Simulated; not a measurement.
# LaAg3: where the electrons are

Aim: see in LaAg3 how the density differs from that of free atoms, which states sit where, how the density follows a moved atom, where a hole goes and how compression changes the bonding charge. The geometry is as listed and is not relaxed.

Computed with an electronic-structure code (DFT PBEsol, scalar-relativistic, plane waves, PAW, unless a step's input says otherwise).

## Step 1: The structure to begin with

Symmetry: Fm-3m, No. 225, cubic system. Conventional cell: a = 7.141 Å, b = 7.141 Å, c = 7.141 Å, α = 90.00°, β = 90.00°, γ = 90.00°. La (site symmetry m-3m) has 8 Ag at 3.09 Å as nearest neighbours. Ag (site symmetry -43m) is surrounded by 4 La at 3.09 Å and 4 Ag at 3.09 Å. Around Ag (site symmetry m-3m) lie 8 Ag at 3.09 Å.

As a file:

```
CELL_PARAMETERS angstrom
0.00000 3.57051 3.57051
3.57051 0.00000 3.57051
3.57051 3.57051 0.00000
ATOMIC_POSITIONS crystal
La 0.00000 0.00000 0.00000
Ag 0.25000 0.25000 0.25000
Ag 0.75000 0.75000 0.75000
Ag 0.50000 0.50000 0.50000
```

The structure comes from the Materials Project (structure only).

## Step 2: The base run

Contents of input.yaml:

```yaml
crystal:
  lattice:
    - [0.0, 3.57051178, 3.57051178]
    - [3.57051178, 0.0, 3.57051178]
    - [3.57051178, 3.57051178, 0.0]
  atoms:
    - { symbol: La, position: [0.0, 0.0, 0.0] }
    - { symbol: Ag, position: [0.25, 0.25, 0.25] }
    - { symbol: Ag, position: [0.75, 0.75, 0.75] }
    - { symbol: Ag, position: [0.5, 0.5, 0.5] }
basis:
  ecutwfc: 420
  fft_grid_basis: typed
kpoints:
  mp_grid: { grid: [8, 8, 8] }
hamiltonian:
  xc: pbesol
scf:
  occupations: { method: gaussian, width: 0.05 }
output:
  forces: true
  stress: true
  eigenvalues: true
  bader: true
  write_density: true
  volumetric_format: npy
  elf: true
```

Launch:

```
$ dft run input.yaml --threads 1 --pin off --max-ram 2560MiB --backend cpu --events-out ev --progress --plain --runs-dir out
```

The log of the run, shortened:

```text
Warning: RAYON_NUM_THREADS=1 ignored (pool sized by the plan → 1); use --threads N
[...]
Pseudopotentials: kind: paw
Pseudopotential: La, paw, valence charge 11, recommended cutoff 420 eV (normal), La.paw
Pseudopotential: Ag, paw, valence charge 19, recommended cutoff 420 eV (normal), Ag.paw
Functional definition: PBEsol
[...]
Crystal: 4 atoms, lattice volume = 91.038 Å³
Basis set: ecut = 420 eV, 1807 PW (Γ), exchange–correlation on 72×72×72 points (8 copies of the dense FFT grid, shifted against one another)
Bands: 41, of which v1, the nominal top of the filled ones, is band 34 counted from 1 (33 counted from 0)
Symmetry: 48 space group operations
Space group: Fm-3m (ITA 225), of the structure as read, at distance tolerance 4.5e-5 Å
k-points: 29 of 512
[...]
SCF iter   1: F=—  HF=-28728.582673 eV  |F-HF|=—  |Δ(HF+E_count)|=         —  Δρ=5.81e-3  dr2=2.62e-2  ethr=1.77e-3  ⟨swp⟩=5.0  Hψ=3675  notcnv=0
[...]
SCF iter   7: F=-28728.574752 eV  HF=-28728.574752 eV  |F-HF|=1.69e-9  |Δ(HF+E_count)|=   2.30e-9  Δρ=3.58e-6  dr2=8.45e-9  ethr=1.47e-10  ⟨swp⟩=8.2  Hψ=5141  notcnv=0
[...]
SCF converged after 7 iterations
Free energy (F): -28728.574752 eV
[...]
E sigma→0 (E₀):  -28728.573549 eV
Entropy (-TS):   -0.002406 eV (-0.601 meV/atom)
Fermi energy:    14.044553 eV
[...]
--- Forces (eV/Å), atoms counted from 1 ---
  atom   1  La    -0.00000000     0.00000000    -0.00000000
  atom   2  Ag     0.00000000     0.00000000     0.00000000
  atom   3  Ag    -0.00000000     0.00000000    -0.00000000
  atom   4  Ag     0.00000000     0.00000000     0.00000000
[...]
--- Stress (GPa, compression-positive) ---
       -2.925958      -0.000000      -0.000000
        0.000000      -2.925958      -0.000000
        0.000000      -0.000000      -2.925958
  P = ⅓ Tr σ = -2.9260 GPa (-29.260 kbar)
--- Band table (eV; the first three rows and the last of 29) ---
[...]
--- Bader charges: 4 sites ---
  site symbol  charge [e]  shift [e]
     0     La      1.4577     0.0000
     1     Ag     -0.5528     0.0000
     2     Ag     -0.5528     0.0000
     3     Ag     -0.3520     0.0000
  estimated error of the sums over rays = 6.7e-4 e
```

Wall time 15 s (1 thread of Arm Neoverse V2, shared host); peak memory 0.4 GiB.

## Step 3: The fields of the base run

Axes a, b and c in the maps are those of this run's conventional cell (a, b, c = 7.141, 7.141, 7.141 Å).

Density in a lattice plane of the grid's cell (edges 7.14 and 7.14 Å, at 0.000 of the third edge), which holds La and Ag.

Ten even steps from ' ' (0.09 e/Å³) to '@' (21.16 e/Å³):
```
                    ..==**==..                  
                      ......                    
                                                
                                                
                                                
                                                
                                                
....                                          ..
**==..                                      ..==
@@##::                                      ::##
**==..                                      ..==
....                                          ..
                                                
                                                
                                                
                                                
                                                
                      ......                    
                    ..==**==..                  
                    ::##@@##::                  
```
Columns run along the first of these edges and rows up along the second, over one cell in 24 and 20 even steps from the bottom left corner. Atoms in the plane (fractional): La at (0.00, 0.00), La at (0.50, 0.50), Ag at (0.00, 0.50), Ag at (0.50, 0.00).

ELF in the same plane.

Ten even steps from '0' (0.02) to '9' (0.88):
```
259940112357875321104995
999610122234543222101699
764111222222222222211146
100111222222222222211100
011122222111011122222111
222222211100100111222222
222222211146764111222222
543222101699999610122234
875321104995259940112357
986322005981018950022368
875321104995259940112357
543222101699999610122234
222222211146764111222222
222222211100100111222222
011122222111011122222111
100111222222222222211100
764111222222222222211146
999610122234543222101699
259940112357875321104995
018950022368986322005981
```
Columns run along the first of these edges and rows up along the second, over one cell in 24 and 20 even steps from the bottom left corner. Atoms in the plane (fractional): La at (0.00, 0.00), La at (0.50, 0.50), Ag at (0.00, 0.50), Ag at (0.50, 0.00).

Both are smooth fields of the valence electrons: close to the nuclei they are not physical.

The reference for the deformation density is the superposition of neutral spherical atoms (taken from a run stopped after its first cycle, not shown).

Deformation density: the crystal less neutral atoms. These are valence pseudo-densities (PAW): inside the atomic spheres they are not the true ones.

Deformation density in a lattice plane of the grid's cell (edges 5.05 and 5.05 Å, at 0.000 of the third edge), which holds La.

Ten even steps from '0' (-129.64 × 10⁻³ e/Å³) to '9' (18.16 × 10⁻³ e/Å³):
```
224689889999999999889874
655789999999999999999987
888889999999999999999999
999999889999999999999998
889998889999998889999998
888999889999998778999999
999999999999998777899999
999999999999999888889999
999999999999999999999999
999999999999999999999999
999999999999999999999999
999998888899999999999999
999999877789999999999999
899999987789999998899988
889999998889999998889998
989999999999999998899999
899999999999999999998888
678999999999999999998755
247898899999999998898642
014788889999999998888741
```
Columns run along the first of these edges and rows up along the second, over one cell in 24 and 20 even steps from the bottom left corner. Atoms in the plane (fractional): La at (0.00, 0.00).

> Describe the bonding charge.

- Ag–Ag (3.09 Å): Δρ is +0.02 e/Å³ at the midpoint.
- Ag–La (3.09 Å): Δρ is +0.03 e/Å³ at the midpoint.
- In all about 0.21 e an atom is rearranged against the free atoms.
- Bader charges: La +1.46 and Ag −0.55 to −0.35 e.

> Metal or insulator at this level?

It is a metal at this level of theory.

## Step 4: Densities by energy window

The windows are set from the levels of the base run, in eV from its Fermi level.

Changes to input.yaml since step 2:

```diff
@@ -19,9 +19,27 @@
   occupations: { method: gaussian, width: 0.05 }
+  n_extra_bands: 6
 output:
   forces: true
-  stress: true
+  stress: false
   eigenvalues: true
-  bader: true
-  write_density: true
+  bader: false
+  write_density: false
   volumetric_format: npy
-  elf: true
+  band_densities:
+    - { e_range: [-0.25, 0.25] }
+    - { e_range: [-1.2, 0.0] }
+    - { e_range: [0.0, 1.2] }
+    - { e_range: [-6.19, -4.11] }
+    - { e_range: [-4.11, -2.06] }
+    - { e_range: [-16.72, -16.56] }
+  dos:
+    e_range: [-30, 8]
+    de: 0.02
+    method: { smearing: { sigma: 0.03, scheme: gaussian } }
+    projected: { site_lists: { Ag: [Ag], La: [La] } }
+checkpoint:
+  read: start.run
+  write: ck
+  compress: false
+  write_wavefunctions: false
+  write_every: 100000
```

Launch:

```
$ dft run input.yaml --threads 1 --pin off --max-ram 2560MiB --backend cpu --events-out ev --progress --plain --runs-dir out
```

The log of the run, shortened:

```text
Warning: RAYON_NUM_THREADS=1 ignored (pool sized by the plan → 1); use --threads N
La: projections on atomic orbitals take those of the free atom [Kr 4d10] 4f0 5s2 5p6 5d1 6s2, of charge +0.00 (hamiltonian.pseudopotentials.projection_atoms); the dataset's partial waves leave at most 1.9e-5 of an orbital's norm unspanned inside its sphere
scf.n_extra_bands = 6 over 34 filled bands (N_el = 68.0): the run solves 40 bands
[...]
[... 4 set-up lines as earlier in the session ...]
[...]
Crystal: 4 atoms, lattice volume = 91.038 Å³
Basis set: ecut = 420 eV, 1807 PW (Γ), exchange–correlation on 72×72×72 points (8 copies of the dense FFT grid, shifted against one another)
[...]
Entropy (-TS):   -0.002406 eV (-0.602 meV/atom)
Fermi energy:    14.044558 eV
[...]
--- Forces (eV/Å), atoms counted from 1 ---
  atom   1  La    -0.00000000     0.00000000     0.00000000
  atom   2  Ag    -0.00000000     0.00000000    -0.00000000
  atom   3  Ag     0.00000000     0.00000000    -0.00000000
  atom   4  Ag     0.00000000     0.00000000     0.00000000
[...]
--- Band table (eV; the first three rows and the last of 29) ---
[...]
--- Band densities, each state counted as filled ---
  window                                       electrons  max residual (eV)  cut levels
  e_range: [-0.25, 0.25]                        1.453125             1.4e-4           0
  e_range: [-1.2, 0]                            2.128906             2.3e-6           0
  e_range: [0, 1.2]                             2.851562             1.1e-4           0
  e_range: [-6.19, -4.11]                      21.894531             1.8e-6           0
  e_range: [-4.11, -2.06]                      10.503906             2.1e-6           0
  e_range: [-16.72, -16.56]                     6.000000             3.0e-7           0
```

Wall time 6 s (1 thread of Arm Neoverse V2, shared host); peak memory 0.39 GiB.

| window (eV from the Fermi level) | what it holds | electrons a cell | main Löwdin character |
| --- | --- | --- | --- |
| −16.72 to −16.56 eV | a separate group of bands (semicore or deep states) | 6.00 | La 5p (over 95 %) |
| −6.2 to −4.1 eV | the lower third of the occupied valence band | 21.89 | Ag 4d (90 %) |
| −4.1 to −2.1 eV | the middle third of the occupied valence band | 10.50 | Ag 4d (85 %) |
| −1.2 to 0.0 eV | the filled states just under the Fermi level | 2.13 | La 5d (50 %), Ag 5s (25 %) and Ag 4d (10 %) |
| −0.25 to +0.25 eV | the states at the Fermi level | 1.45 | La 5d (70 %) and Ag 5s (10 %) |
| 0.0 to +1.2 eV | the empty states just over the Fermi level | 2.85 | La 5d (65 %) and La 4f (15 %) |

Density of the states at the Fermi level, scaled to one electron a cell, in a lattice plane of the grid's cell (edges 5.05 and 5.05 Å, at 0.000 of the third edge), which holds La.

Values in 10⁻³ per Å³, 12 rows by 12 columns:
```
31.42 30.58 24.10 17.91 12.40 10.29  9.30  9.31 10.30 12.38 18.01 24.01
23.40 24.10 23.32 17.91 12.93 10.74  9.30  8.64  9.30 10.74 13.03 18.01
15.28 17.91 17.91 15.28 12.38 10.74  9.27  7.55  7.55  9.27 10.74 12.38
11.29 12.40 12.93 12.38 11.26 10.28  9.30  7.53  6.07  7.55  9.30 10.30
 9.78 10.29 10.74 10.74 10.28  9.76  9.30  8.60  7.53  7.55  8.64  9.31
 9.28  9.30  9.30  9.27  9.30  9.30  9.28  9.30  9.30  9.27  9.30  9.30
 9.78  9.31  8.64  7.55  7.53  8.60  9.30  9.76 10.28 10.74 10.74 10.29
11.29 10.30  9.30  7.55  6.07  7.53  9.30 10.28 11.26 12.38 12.93 12.40
15.28 12.38 10.74  9.27  7.55  7.55  9.27 10.74 12.38 15.28 17.91 17.91
23.40 18.01 13.03 10.74  9.30  8.64  9.30 10.74 12.93 17.91 23.32 24.10
31.42 24.01 18.01 12.38 10.30  9.31  9.30 10.29 12.40 17.91 24.10 30.58
49.41 31.42 23.40 15.28 11.29  9.78  9.28  9.78 11.29 15.28 23.40 31.42
```
Columns run along the first of these edges and rows up along the second, over one cell in 12 and 12 even steps from the bottom left corner. Atoms in the plane (fractional): La at (0.00, 0.00).

Löwdin projections on the PAW files' atomic orbitals give La 5d (70 %) and Ag 5s (10 %). In space (atomic cells sized by Bader volumes) the density divides as Ag about 65 % and La about 35 %. The two measures cut space differently, so they differ for states that reach between the atoms. The states are spread widely through the cell.

## Step 5: Moving La1 by 0.05 Å

The shift is (-0.015, -0.011, 0.046) Å; all periodic copies of the atom move with it.

Changes to input.yaml since step 2:

```diff
@@ -6,3 +6,3 @@
   atoms:
-    - { symbol: La, position: [0.0, 0.0, 0.0] }
+    - { symbol: La, position: [0.0070877295, 0.0058890807, -0.0101615973] }
     - { symbol: Ag, position: [0.25, 0.25, 0.25] }
@@ -26,2 +26 @@
   volumetric_format: npy
-  elf: true
```

Launch:

```
$ dft run input.yaml --threads 1 --pin off --max-ram 2560MiB --backend cpu --events-out ev --progress --plain --runs-dir out
```

The log of the run, shortened:

```text
Warning: RAYON_NUM_THREADS=1 ignored (pool sized by the plan → 1); use --threads N
[...]
[... 4 set-up lines as earlier in the session ...]
[...]
Crystal: 4 atoms, lattice volume = 91.038 Å³
Basis set: ecut = 420 eV, 1807 PW (Γ), exchange–correlation on 72×72×72 points (8 copies of the dense FFT grid, shifted against one another)
Bands: 41, of which v1, the nominal top of the filled ones, is band 34 counted from 1 (33 counted from 0)
Symmetry: 1 space group operations
Space group: P1 (ITA 1), of the structure as read, at distance tolerance 4.5e-5 Å
k-points: 260 of 512 (time reversal used)
[...]
SCF converged after 7 iterations
Free energy (F): -28728.567899 eV
[...]
E sigma→0 (E₀):  -28728.566717 eV
Entropy (-TS):   -0.002364 eV (-0.591 meV/atom)
Fermi energy:    14.044421 eV
[...]
--- Forces (eV/Å), atoms counted from 1 ---
  atom   1  La     0.08374882     0.06025810    -0.25402474
  atom   2  Ag    -0.03947411    -0.03037949     0.11163650
  atom   3  Ag    -0.03358065    -0.02218767     0.10969683
  atom   4  Ag    -0.01069671    -0.00769283     0.03269990
[...]
--- Stress (GPa, compression-positive) ---
       -2.890280       0.002355      -0.009834
        0.002355      -2.889664      -0.007079
       -0.009834      -0.007079      -2.900542
  P = ⅓ Tr σ = -2.8935 GPa (-28.935 kbar)
--- Band table (eV; the first three rows and the last of 260) ---
[...]
--- Bader charges: 4 sites ---
  site symbol  charge [e]  shift [e]
     0     La      1.4573     0.0000
     1     Ag     -0.5524     0.0000
     2     Ag     -0.5525     0.0000
     3     Ag     -0.3523     0.0000
  estimated error of the sums over rays = 5.2e-4 e
```

Run time: 83 s. Hardware: 1 thread of Arm Neoverse V2, shared host; peak memory 0.83 GiB.

Change of the density less the rigid motion of the neutral atom's own density.

About 0.03 e is rearranged in the cell. The largest gain outside the cores, 0.004 e/Å³, lies at the edge of the Ag core regions, and the largest loss, 0.004 e/Å³, at the edge of the Ag core regions.

The force on it changes by 0.27 eV/Å along the move, against it: a stiffness of about 5.5 eV/Å² for this sublattice shift.

## Step 6: Removing 0.5 electron a cell

A uniform background keeps the cell neutral, and the atoms stay fixed.

Changes to input.yaml since step 2:

```diff
@@ -10,2 +10,3 @@
     - { symbol: Ag, position: [0.5, 0.5, 0.5] }
+total_charge: 0.5
 basis:
@@ -26,2 +27 @@
   volumetric_format: npy
-  elf: true
```

Launch:

```
$ dft run input.yaml --threads 1 --pin off --max-ram 2560MiB --backend cpu --events-out ev --progress --plain --runs-dir out
```

The log of the run, shortened:

```text
Warning: RAYON_NUM_THREADS=1 ignored (pool sized by the plan → 1); use --threads N
[...]
[... 4 set-up lines as earlier in the session ...]
[...]
Crystal: 4 atoms, lattice volume = 91.038 Å³
Basis set: ecut = 420 eV, 1807 PW (Γ), exchange–correlation on 72×72×72 points (8 copies of the dense FFT grid, shifted against one another)
Bands: 41, of which v1, the nominal top of the filled ones, is band 34 counted from 1 (33 counted from 0)
[... 2 set-up lines as earlier in the session ...]
k-points: 29 of 512
[...]
SCF iter   1: F=—  HF=-28736.095846 eV  |F-HF|=—  |Δ(HF+E_count)|=         —  Δρ=4.52e-2  dr2=2.14e0  ethr=1.77e-3  ⟨swp⟩=5.2  Hψ=3705  notcnv=0
[...]
SCF converged after 8 iterations
Free energy (F): -28735.528220 eV
[...]
E sigma→0 (E₀):  -28735.527676 eV
Entropy (-TS):   -0.001088 eV (-0.272 meV/atom)
Fermi energy:    13.794943 eV
[...]
--- Forces (eV/Å), atoms counted from 1 ---
  atom   1  La    -0.00000000     0.00000000    -0.00000000
  atom   2  Ag    -0.00000000     0.00000000     0.00000000
  atom   3  Ag     0.00000000    -0.00000000     0.00000000
  atom   4  Ag     0.00000000    -0.00000000    -0.00000000
[...]
--- Stress (GPa, compression-positive) ---
       -0.534880       0.000000       0.000000
        0.000000      -0.534880       0.000000
        0.000000       0.000000      -0.534880
  P = ⅓ Tr σ = -0.5349 GPa (-5.349 kbar)
--- Band table (eV; the first three rows and the last of 29) ---
[...]
--- Bader charges: 4 sites ---
  site symbol  charge [e]  shift [e]
     0     La      1.5970     0.0000
     1     Ag     -0.4307     0.0000
     2     Ag     -0.4307     0.0000
     3     Ag     -0.2356     0.0000
  estimated error of the sums over rays = 6.4e-4 e
```

Run time: 14 s. Hardware: 1 thread of Arm Neoverse V2, shared host; peak memory 0.4 GiB.

Change of density for each electron removed.

Density after less before, for each carrier, in a lattice plane of the grid's cell (edges 5.05 and 5.05 Å, at 0.000 of the third edge), which holds La.

Values in 10⁻³ per Å³, 12 rows by 12 columns:
```
-14.33 -13.66 -11.50 -13.01 -11.56 -11.07 -10.86 -10.86 -11.07 -11.57 -12.90 -11.43
-12.90 -11.50 -12.92 -13.01 -11.81 -11.49 -11.15 -10.78 -11.13 -11.50 -11.85 -12.90
-12.41 -13.01 -13.01 -12.41 -11.57 -11.50 -11.22  -9.90  -9.90 -11.22 -11.50 -11.57
-11.10 -11.56 -11.81 -11.57 -11.11 -11.07 -11.15  -9.87  -8.49  -9.90 -11.13 -11.07
-10.71 -11.07 -11.49 -11.50 -11.07 -10.73 -10.86 -10.74  -9.87  -9.90 -10.78 -10.86
-10.60 -10.86 -11.15 -11.22 -11.15 -10.86 -10.60 -10.86 -11.15 -11.22 -11.15 -10.86
-10.71 -10.86 -10.78  -9.90  -9.87 -10.74 -10.86 -10.73 -11.07 -11.50 -11.49 -11.07
-11.10 -11.07 -11.13  -9.90  -8.49  -9.87 -11.15 -11.07 -11.11 -11.57 -11.81 -11.56
-12.41 -11.57 -11.50 -11.22  -9.90  -9.90 -11.22 -11.50 -11.57 -12.41 -13.01 -13.01
-12.90 -12.90 -11.85 -11.50 -11.13 -10.78 -11.15 -11.49 -11.81 -13.01 -12.92 -11.50
-14.33 -11.43 -12.90 -11.57 -11.07 -10.86 -10.86 -11.07 -11.56 -13.01 -11.50 -13.66
-27.42 -14.33 -12.90 -12.41 -11.10 -10.71 -10.60 -10.71 -11.10 -12.41 -12.90 -14.33
```
Columns run along the first of these edges and rows up along the second, over one cell in 12 and 12 even steps from the bottom left corner. Atoms in the plane (fractional): La at (0.00, 0.00).

> Where does the doped charge go?

In space (atomic cells sized by Bader volumes, not orbital character) the change of density that the hole brings, screening included, divides as Ag about 75 % and La about 25 %; this need not match the band edge's orbital character.
Outside the cores it is densest at the edge of the La core regions.
There is almost no counter-flow of charge.

[end of part 1 of 2]
